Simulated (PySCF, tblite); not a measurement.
# C12H27P: NMR shifts

Wanted: NMR shifts for C12H27P (`CC[C@H](C)P([C@@H](C)CC)[C@@H](C)CC`).

Programs: tblite 0.8.0 and PySCF 2.14.0, with routines of our own; each step states its level. All values are computed. Atoms count from 0.

**The experiment to reproduce.**

NMR Tables: representative 31P chemical shifts referenced to 85 % H3PO4 (instrument maker's almanac) reports: 31P shift of P4 against 85 % H3PO4 (phase not stated) 7.9 ppm.

The results are compared with them further down.

## 1. The starting structure

40 atoms, charge 0, multiplicity 1; geometry from: force field, distance geometry or constructed start.

## 2. Relaxing the molecule with GFN2-xTB

What the job is given:

```
{"job": {"kind": "relax", "xc": "GFN2-xTB", "basis": "xTB"}, "charge": 0, "multiplicity": 1}
C     -1.548400     3.800000    -0.248300
C     -0.755900     2.669200     0.374000
C     -1.219300     1.259300    -0.059700
C     -2.627300     0.983400     0.491900
P     -0.011200    -0.026400     0.526000
C     -0.755000    -1.661000     0.021200
C     -1.013500    -1.808500    -1.475000
C      0.116700    -2.812600     0.580900
C     -0.549600    -4.183300     0.460900
C      1.491000     0.130600    -0.558200
C      1.255200     0.797200    -1.918000
C      2.638800     0.859500     0.175600
C      3.248300     0.055400     1.323500
H     -2.582700     3.819400     0.112100
H     -1.568600     3.721700    -1.337600
H     -1.102100     4.765300     0.017400
H      0.295500     2.828000     0.108500
H     -0.800700     2.755900     1.472800
H     -1.292000     1.234600    -1.149900
H     -3.015700     0.020400     0.149900
H     -2.634300     0.968100     1.595600
H     -3.347300     1.736400     0.169700
H     -1.714000    -1.714000     0.545600
H     -0.087100    -1.918300    -2.040400
H     -1.616000    -2.699400    -1.672400
H     -1.576600    -0.962900    -1.878000
H      0.328000    -2.639200     1.641700
H      1.082800    -2.855300     0.071300
H     -1.541300    -4.178500     0.926600
H      0.058400    -4.938600     0.967800
H     -0.656600    -4.486500    -0.584400
H      1.847200    -0.882700    -0.768300
H      1.022700     1.863000    -1.821700
H      0.450900     0.325800    -2.476700
H      2.160900     0.727500    -2.537600
H      2.312400     1.835700     0.557400
H      3.447500     1.069700    -0.543100
H      4.117300     0.588700     1.726900
H      3.595300    -0.928200     0.968100
H      2.536400    -0.095600     2.136900
```

Command:

```bash
OMP_NUM_THREADS=2 python large_run.py task.json out
```

One launch serves the whole session: the jobs run in the order shown.

Output:

```text
step      E/eV     max force
  0   -1142.36821    1.766
  1   -1142.44911    0.996
  2   -1142.48057    0.272
  3   -1142.48778    0.179
  4   -1142.49566    0.182
  5   -1142.50051    0.218
  6   -1142.50496    0.160
  7   -1142.50838    0.110
  8   -1142.51129    0.106
  9   -1142.51351    0.093
 10   -1142.51454    0.071
 11   -1142.51682    0.061
 12   -1142.51755    0.077
 13   -1142.51965    0.076
 14   -1142.52076    0.059
 15   -1142.52182    0.067
 16   -1142.52284    0.091
 17   -1142.52435    0.124
 18   -1142.52600    0.107
 19   -1142.52743    0.060
 20   -1142.52839    0.049
 21   -1142.52909    0.077
 22   -1142.52968    0.081
 23   -1142.53019    0.054
 24   -1142.53062    0.041
 25   -1142.53100    0.034
 26   -1142.53139    0.054
 27   -1142.53187    0.055
 28   -1142.53249    0.049
 29   -1142.53322    0.053
 30   -1142.53389    0.047
 31   -1142.53437    0.043
 32   -1142.53472    0.031
 33   -1142.53500    0.031
 34   -1142.53526    0.024
 35   -1142.53548    0.030
 36   -1142.53571    0.029
 37   -1142.53600    0.033
 38   -1142.53635    0.036
 39   -1142.53674    0.032
 40   -1142.53712    0.037
 41   -1142.53750    0.035
 42   -1142.53788    0.036
 43   -1142.53824    0.031
 44   -1142.53853    0.026
 45   -1142.53876    0.028
 46   -1142.53894    0.024
 47   -1142.53910    0.020
 48   -1142.53923    0.020
```

Step by step:

| step | energy from step 0 (eV) | largest force (eV/Å) |
| --- | --- | --- |
| 0 | 0.0000 | 1.7662 |
| 1 | -0.0809 | 0.9969 |
| 2 | -0.1124 | 0.2725 |
| 3 | -0.1196 | 0.1793 |
| 4 | -0.1274 | 0.1813 |
| 5 | -0.1323 | 0.2186 |
| 6 | -0.1367 | 0.1601 |
| 7 | -0.1402 | 0.1101 |
| 8 | -0.1431 | 0.1056 |
| 11 | -0.1486 | 0.0614 |
| 14 | -0.1526 | 0.0592 |
| 17 | -0.1561 | 0.1243 |
| 21 | -0.1609 | 0.0765 |
| 24 | -0.1624 | 0.0404 |
| 27 | -0.1637 | 0.0557 |
| 30 | -0.1657 | 0.0474 |
| 34 | -0.1671 | 0.0247 |
| 37 | -0.1678 | 0.0337 |
| 40 | -0.1689 | 0.0370 |
| 44 | -0.1703 | 0.0264 |
| 45 | -0.1705 | 0.0278 |
| 46 | -0.1707 | 0.0236 |
| 47 | -0.1709 | 0.0206 |
| 48 | -0.1710 | 0.0196 |

Close pairs (by a distance rule), those that changed most:

| bond | before (Å) | after (Å) | change (Å) |
| --- | --- | --- | --- |
| P4–C9 | 1.859 | 1.895 | +0.036 |
| C2–P4 | 1.859 | 1.888 | +0.029 |
| P4–C5 | 1.865 | 1.888 | +0.022 |
| C5–C7 | 1.549 | 1.534 | -0.015 |
| C3–H20 | 1.104 | 1.090 | -0.014 |
| C12–H38 | 1.102 | 1.088 | -0.014 |
| C1–C2 | 1.546 | 1.534 | -0.012 |
| C0–C1 | 1.515 | 1.526 | +0.011 |

The final coordinates are the input of the step that follows.

## 3. Optimising the geometry at PBE0-D3(BJ)/def2-SVP

What the job is given:

```
{"job": {"xc": "PBE0", "basis": "def2-SVP", "d3": "d3bj", "grid": 1, "kind": "geom"}, "charge": 0, "multiplicity": 1}
C     -1.512273     3.787765    -0.256373
C     -0.753760     2.633914     0.392869
C     -1.226732     1.249457    -0.068598
C     -2.612269     0.934523     0.488434
P      0.022261    -0.001591     0.593941
C     -0.727284    -1.639597     0.029380
C     -1.002681    -1.786665    -1.462425
C      0.149998    -2.771722     0.577426
C     -0.521352    -4.139900     0.505470
C      1.483309     0.159922    -0.601721
C      1.235278     0.842081    -1.944279
C      2.638427     0.846986     0.140202
C      3.152294     0.008284     1.301297
H     -2.550303     3.813491     0.065885
H     -1.492557     3.698689    -1.341505
H     -1.054340     4.736130     0.017700
H      0.307739     2.745200     0.159586
H     -0.852747     2.695570     1.479751
H     -1.260474     1.226789    -1.162283
H     -3.003635     0.007068     0.077449
H     -2.571269     0.843686     1.573561
H     -3.312178     1.728219     0.235353
H     -1.681609    -1.686644     0.569987
H     -0.075095    -1.891302    -2.021153
H     -1.609178    -2.672510    -1.643237
H     -1.552078    -0.929764    -1.846191
H      0.385407    -2.547221     1.622246
H      1.095472    -2.811834     0.031340
H     -1.497032    -4.113663     0.986999
H      0.090168    -4.884132     1.011164
H     -0.654431    -4.459690    -0.525254
H      1.790338    -0.874983    -0.796550
H      1.019057     1.900028    -1.817104
H      0.417664     0.380171    -2.490130
H      2.132719     0.756183    -2.557610
H      2.309062     1.819077     0.515596
H      3.455447     1.028607    -0.564412
H      3.922453     0.544003     1.850905
H      3.569593    -0.929627     0.940592
H      2.336593    -0.221181     1.984822
```

Output:

```text
step   0  E = -813.77704018  max force = 0.014461
step   1  E = -813.78120538  max force = 0.002717
step   2  E = -813.78130706  max force = 0.000511
step   3  E = -813.78133518  max force = 0.000481
step   4  E = -813.78136333  max force = 0.000705
step   5  E = -813.78139486  max force = 0.000594
step   6  E = -813.78140474  max force = 0.000388
optimisation converged
```

Wall time 2.6 min (2 threads of Arm Neoverse V2, shared host); peak memory 1.7 GiB.

Relaxation path:

| step | energy from step 0 (eV) | largest force component (eV/Å) |
| --- | --- | --- |
| 0 | 0.0000 | 0.7436 |
| 1 | -0.1133 | 0.1397 |
| 2 | -0.1161 | 0.0263 |
| 3 | -0.1169 | 0.0247 |
| 4 | -0.1176 | 0.0363 |
| 5 | -0.1185 | 0.0305 |
| 6 | -0.1188 | 0.0200 |

Close pairs (by a distance rule), those that changed most:

| bond | before (Å) | after (Å) | change (Å) |
| --- | --- | --- | --- |
| C2–P4 | 1.888 | 1.872 | -0.016 |
| C12–H38 | 1.088 | 1.102 | +0.014 |
| C8–H28 | 1.088 | 1.102 | +0.014 |
| C6–H23 | 1.088 | 1.102 | +0.014 |
| C10–H32 | 1.087 | 1.101 | +0.014 |
| C0–H13 | 1.087 | 1.101 | +0.013 |
| C8–H30 | 1.087 | 1.101 | +0.013 |
| C12–H37 | 1.087 | 1.101 | +0.013 |

The final coordinates are the input of the step that follows.

| at the end point | value |
| --- | --- |
| point group (found at 0.08 Å tolerance) | C1 |
| rotational constants (GHz, main isotopes) | 0.744, 0.495, 0.368 |
| dipole moment (D) | 1.19 |

## 4. NMR shifts: GIAO PBE0/pcSseg-2

What the job is given:

```
{"job": {"kind": "nmr", "xc": "PBE0", "basis": "pcSseg-2", "pop": true}, "charge": 0, "multiplicity": 1}
C     -1.418121     3.768605    -0.872200
C     -0.720820     2.599993    -0.190865
C     -1.236628     1.219580    -0.621099
C     -2.647032     0.954980    -0.103263
P     -0.053674    -0.072435     0.039455
C     -0.833271    -1.684202    -0.522166
C     -1.120112    -1.817360    -2.012102
C     -0.005635    -2.848294     0.035990
C     -0.674816    -4.210568    -0.081637
C      1.445140     0.060374    -1.107426
C      1.230880     0.748113    -2.451210
C      2.637924     0.671474    -0.358251
C      3.138258    -0.164193     0.807944
H     -2.496248     3.794844    -0.652202
H     -1.305277     3.713573    -1.967252
H     -0.994900     4.729600    -0.542287
H      0.360319     2.668738    -0.396249
H     -0.814993     2.683988     0.905830
H     -1.252936     1.184811    -1.724271
H     -3.077411     0.034113    -0.523034
H     -2.653273     0.860638     0.995441
H     -3.327734     1.777786    -0.371077
H     -1.795424    -1.690961     0.022430
H     -0.187040    -1.892147    -2.592881
H     -1.710681    -2.722031    -2.227883
H     -1.690708    -0.960404    -2.400827
H      0.215520    -2.639967     1.096558
H      0.974856    -2.880022    -0.473025
H     -1.658937    -4.213773     0.414616
H     -0.061766    -4.992760     0.391431
H     -0.830579    -4.508192    -1.129811
H      1.703604    -0.995611    -1.308394
H      1.016793     1.821412    -2.332356
H      0.406283     0.305449    -3.026205
H      2.143985     0.668548    -3.064179
H      2.370153     1.683034    -0.003862
H      3.459517     0.818332    -1.082635
H      3.990188     0.318194     1.310763
H      3.470417    -1.158893     0.467916
H      2.342560    -0.315056     1.553837
```

With the program's defaults for keys left out, this is: GIAO PBE0/pcSseg-2 NMR shielding, non-relativistic, gas phase.

Output:

```text
start: PBE on a coarse grid of 29511 points
cycle   1  E = -813.9490507451  dE =  4.340e-01  |g| = 9.975e-01  |ddm| = 4.099e+00
cycle   2  E = -813.4931964831  dE =  4.559e-01  |g| = 1.625e+00  |ddm| = 2.227e+00
cycle   3  E = -814.2168519212  dE = -7.237e-01  |g| = 1.455e-01  |ddm| = 1.595e+00
cycle   4  E = -814.2210733433  dE = -4.221e-03  |g| = 7.051e-02  |ddm| = 2.544e-01
cycle   5  E = -814.2222147367  dE = -1.141e-03  |g| = 1.753e-02  |ddm| = 7.731e-02
cycle   6  E = -814.2222745150  dE = -5.978e-05  |g| = 7.440e-03  |ddm| = 2.139e-02
final grid: 257296 points
cycle   7  E = -814.3656330182  dE = -9.808e-03  |g| = 4.102e-02  |ddm| = 5.512e-01
cycle   8  E = -814.3655342097  dE =  9.881e-05  |g| = 4.333e-02  |ddm| = 6.606e-02
cycle   9  E = -814.3659990864  dE = -4.649e-04  |g| = 5.381e-03  |ddm| = 4.070e-02
cycle  10  E = -814.3660085203  dE = -9.434e-06  |g| = 2.196e-03  |ddm| = 7.917e-03
cycle  11  E = -814.3660111476  dE = -2.627e-06  |g| = 5.846e-04  |ddm| = 2.966e-03
cycle  12  E = -814.3660093135  dE =  1.834e-06  |g| = 1.491e-04  |ddm| = 7.688e-04
cycle  13  E = -814.3660094936  dE = -1.801e-07  |g| = 4.411e-05  |ddm| = 2.463e-04
converged SCF energy = -814.3660094936

GIAO shielding tensors (ppm)
atom      isotropic    diamagn.    paramagn.     s11        s22        s33       span
  0 C      170.896     234.001     -63.105    154.518    171.789    186.381     31.863
  1 C      152.649     250.720     -98.072    142.957    147.473    167.516     24.558
  2 C      153.022     256.346    -103.324    144.484    147.349    167.233     22.749
  3 C      168.764     246.672     -77.907    154.462    166.590    185.241     30.779
  4 P      314.269     976.393    -662.124    276.159    321.008    345.640     69.481
  5 C      149.793     256.447    -106.654    140.319    152.117    156.942     16.622
  6 C      170.451     247.159     -76.708    159.980    169.244    182.129     22.149
  7 C      152.819     251.054     -98.235    139.352    150.652    168.452     29.100
  8 C      169.090     233.772     -64.683    153.313    168.216    185.739     32.426
  9 C      151.735     256.140    -104.406    146.165    147.526    161.514     15.349
 10 C      162.344     243.303     -80.960    144.063    162.674    180.294     36.231
 11 C      147.701     242.406     -94.705    133.094    142.575    167.434     34.340
 12 C      168.840     243.705     -74.865    154.620    168.301    183.599     28.978
 13 H       29.959      27.854       2.105     24.431     29.504     35.942     11.511
 14 H       30.616      28.249       2.367     25.836     29.587     36.425     10.589
 15 H       30.226      25.867       4.359     25.283     27.207     38.189     12.906
 16 H       29.851      37.836      -7.985     22.718     32.061     34.775     12.057
 17 H       30.194      35.435      -5.241     25.623     30.209     34.750      9.128
 18 H       29.509      40.067     -10.557     27.173     29.119     32.236      5.063
 19 H       30.336      34.494      -4.158     24.192     30.969     35.847     11.655
 20 H       30.729      34.035      -3.306     26.646     28.534     37.006     10.360
 21 H       29.773      31.358      -1.585     23.827     28.838     36.655     12.828
 22 H       29.789      40.107     -10.318     24.985     30.620     33.764      8.779
 23 H       30.733      34.571      -3.838     26.177     30.685     35.337      9.160
 24 H       29.926      31.533      -1.606     24.096     28.592     37.091     12.994
 25 H       30.047      35.003      -4.956     24.878     30.934     34.330      9.453
 26 H       29.518      36.401      -6.883     23.265     31.175     34.113     10.847
 27 H       30.117      36.963      -6.846     24.090     32.301     33.960      9.870
 28 H       30.623      28.033       2.590     26.086     28.678     37.106     11.020
 29 H       30.104      25.907       4.197     25.098     27.367     37.848     12.751
 30 H       30.058      27.662       2.396     24.841     29.701     35.632     10.792
 31 H       30.109      40.066      -9.956     26.508     29.988     33.832      7.324
 32 H       30.227      33.776      -3.549     25.384     30.601     34.696      9.312
 33 H       29.818      34.243      -4.425     25.203     30.169     34.083      8.879
 34 H       30.162      29.995       0.167     25.693     27.221     37.573     11.880
 35 H       29.975      34.810      -4.835     24.879     30.955     34.091      9.212
 36 H       29.818      30.356      -0.538     24.325     29.473     35.655     11.330
 37 H       30.293      28.647       1.646     25.344     27.163     38.372     13.028
 38 H       30.766      31.558      -0.792     26.527     29.136     36.635     10.107
 39 H       29.257      34.044      -4.787     24.141     30.965     32.665      8.524
```

It took 91 s on 2 threads of Arm Neoverse V2, shared host; peak memory 2.2 GiB.

The references, computed at this level on geometries of the same kind, shield at (ppm): 1H TMS 31.25, 13C TMS 184.1, 31P H3PO4 296.6. Their shielding less the atom's gives the shift. The references are single molecules in the gas phase, so shifts against H2O, NH3, PH3, H3PO4 or CFCl3 are not on the usual liquid scales and can be off by tens of ppm. Atoms listed in one row are averaged.

| atoms | environment | σ (ppm) | δ (ppm) | measured |
| --- | --- | --- | --- | --- |
| C1, C7, C11 | sp3 CH2 | 151.1 | 33.1 | – |
| C2, C5, C9 | sp3 CH bonded to P | 151.5 | 32.6 | – |
| C3, C6, C10 | methyl carbon | 167.2 | 16.9 | – |
| C0, C8, C12 | methyl carbon | 169.6 | 14.5 | – |
| H16, H26, H35 | hydrogen on an sp3 CH2 | 29.78 | 1.46 | – |
| H18, H22, H31 | hydrogen on an sp3 CH bonded to P | 29.80 | 1.44 | – |
| H17, H27, H36 | hydrogen on an sp3 CH2 | 30.04 | 1.20 | – |
| H19, H20, H21, H23, H24 and 4 more | hydrogen on a methyl carbon | 30.19 | 1.05 | – |
| H13, H14, H15, H28, H29 and 4 more | hydrogen on a methyl carbon | 30.21 | 1.03 | – |
| P4 | phosphorus bonded to 3 C | 314.3 | -17.7 | 7.9 |

Measured data from: NMR Tables: representative 31P chemical shifts referenced to 85 % H3PO4 (instrument maker's almanac), against 85 % H3PO4.

The run also stored atomic charges by several schemes (e):

| atoms | Mulliken | IAO | Hirshfeld | ESP fit |
| --- | --- | --- | --- | --- |
| C0, C8, C12 | -0.06 | -0.42 | -0.13 | -0.49 |
| C1, C7, C11 | -0.05 | -0.24 | -0.08 | 0.06 |
| C2, C5, C9 | -0.19 | -0.27 | -0.07 | 0.46 |
| C3, C6, C10 | -0.05 | -0.42 | -0.13 | -0.70 |
| P4 | 0.16 | 0.44 | 0.17 | -0.75 |

Mayer bond orders: C0–C1 0.96, C1–C2 0.92, C2–C3 0.96, C2–P4 0.87, P4–C5 0.88, C5–C6 0.93, C5–C7 0.93, C7–C8 0.96, P4–C9 0.92, C9–C10 0.95, C9–C11 0.93, C11–C12 0.97.

## 5. NMR shifts: GIAO KT3/pcSseg-2

Settings changed since step 4:

```diff
@@ -1,2 +1,2 @@
-{"job": {"kind": "nmr", "xc": "PBE0", "basis": "pcSseg-2", "pop": true}, "charge": 0, "multiplicity": 1}
+{"job": {"kind": "nmr", "xc": "KT3", "basis": "pcSseg-2", "pop": false}, "charge": 0, "multiplicity": 1}
 C     -1.418121     3.768605    -0.872200
```

Level: GIAO KT3/pcSseg-2 NMR shielding, non-relativistic, gas phase.

Output:

```text
start: PBE on a coarse grid of 29511 points
cycle   1  E = -813.9491925769  dE =  4.338e-01  |g| = 9.976e-01  |ddm| = 4.099e+00
cycle   2  E = -813.4934553718  dE =  4.557e-01  |g| = 1.625e+00  |ddm| = 2.226e+00
cycle   3  E = -814.2169813187  dE = -7.235e-01  |g| = 1.455e-01  |ddm| = 1.594e+00
cycle   4  E = -814.2211930933  dE = -4.212e-03  |g| = 7.056e-02  |ddm| = 2.543e-01
cycle   5  E = -814.2223402994  dE = -1.147e-03  |g| = 1.753e-02  |ddm| = 7.733e-02
cycle   6  E = -814.2224008074  dE = -6.051e-05  |g| = 7.431e-03  |ddm| = 2.135e-02
final grid: 257296 points
cycle   7  E = -825.4241530763  dE = -5.308e-02  |g| = 1.526e-01  |ddm| = 2.278e+00
cycle   8  E = -825.4242446526  dE = -9.158e-05  |g| = 9.495e-02  |ddm| = 2.019e-01
cycle   9  E = -825.4250124667  dE = -7.678e-04  |g| = 4.218e-02  |ddm| = 1.479e-01
cycle  10  E = -825.4255127947  dE = -5.003e-04  |g| = 6.009e-03  |ddm| = 6.126e-02
cycle  11  E = -825.4255203180  dE = -7.523e-06  |g| = 2.375e-03  |ddm| = 9.494e-03
cycle  12  E = -825.4255234660  dE = -3.148e-06  |g| = 6.931e-04  |ddm| = 3.357e-03
cycle  13  E = -825.4255213074  dE =  2.159e-06  |g| = 1.518e-04  |ddm| = 9.568e-04
cycle  14  E = -825.4255231369  dE = -1.829e-06  |g| = 3.584e-05  |ddm| = 2.610e-04
converged SCF energy = -825.4255231369

GIAO shielding tensors (ppm)
atom      isotropic    diamagn.    paramagn.     s11        s22        s33       span
  0 C      167.566     234.893     -67.326    151.033    167.938    183.728     32.695
  1 C      148.493     253.396    -104.903    138.339    143.417    163.722     25.383
  2 C      148.622     255.970    -107.347    138.978    144.038    162.851     23.872
  3 C      165.705     247.665     -81.959    150.942    163.448    182.726     31.784
  4 P      330.958     980.574    -649.616    296.048    336.346    360.480     64.432
  5 C      145.054     256.641    -111.587    136.641    146.541    151.979     15.337
  6 C      167.570     247.437     -79.867    156.867    166.151    179.691     22.825
  7 C      148.545     253.500    -104.954    134.635    147.190    163.811     29.176
  8 C      165.555     234.286     -68.731    149.654    163.996    183.014     33.360
  9 C      146.860     256.037    -109.177    140.704    143.084    156.792     16.088
 10 C      159.421     244.197     -84.776    141.135    159.123    178.004     36.869
 11 C      143.748     244.647    -100.899    129.465    138.363    163.416     33.951
 12 C      165.413     244.545     -79.132    151.200    164.450    180.590     29.390
 13 H       30.032      27.446       2.586     24.718     29.619     35.759     11.041
 14 H       30.706      28.580       2.126     26.191     29.706     36.222     10.030
 15 H       30.308      25.006       5.303     25.595     27.462     37.868     12.274
 16 H       29.868      39.541      -9.673     23.052     32.039     34.513     11.461
 17 H       30.258      36.640      -6.383     25.944     30.408     34.420      8.476
 18 H       29.429      40.301     -10.873     27.211     29.143     31.932      4.721
 19 H       30.386      34.969      -4.583     24.518     30.998     35.643     11.125
 20 H       30.843      35.160      -4.317     26.967     28.799     36.762      9.795
 21 H       29.819      30.409      -0.590     24.114     28.948     36.394     12.280
 22 H       29.736      40.394     -10.658     25.242     30.612     33.353      8.111
 23 H       30.824      35.040      -4.216     26.472     30.833     35.168      8.697
 24 H       29.980      30.290      -0.310     24.366     28.745     36.830     12.463
 25 H       30.098      35.635      -5.537     25.177     30.976     34.142      8.965
 26 H       29.569      38.130      -8.561     23.616     31.260     33.830     10.214
 27 H       30.128      37.927      -7.798     24.349     32.264     33.771      9.422
 28 H       30.725      28.281       2.444     26.475     28.833     36.867     10.393
 29 H       30.175      24.888       5.288     25.409     27.612     37.505     12.097
 30 H       30.128      27.167       2.961     25.140     29.776     35.468     10.328
 31 H       30.079      40.565     -10.486     26.696     30.081     33.460      6.764
 32 H       30.301      34.502      -4.201     25.640     30.761     34.503      8.863
 33 H       29.859      34.918      -5.058     25.450     30.253     33.874      8.424
 34 H       30.241      28.993       1.249     26.046     27.396     37.282     11.235
 35 H       30.038      36.077      -6.039     25.234     31.057     33.825      8.591
 36 H       29.840      29.391       0.448     24.678     29.529     35.312     10.634
 37 H       30.370      27.789       2.581     25.655     27.438     38.017     12.362
 38 H       30.874      31.970      -1.096     26.860     29.323     36.440      9.580
 39 H       29.372      36.345      -6.973     24.480     31.111     32.524      8.044
```

It took 52 s on 2 threads of Arm Neoverse V2, shared host; peak memory 1.4 GiB.

[end of part 1 of 2]
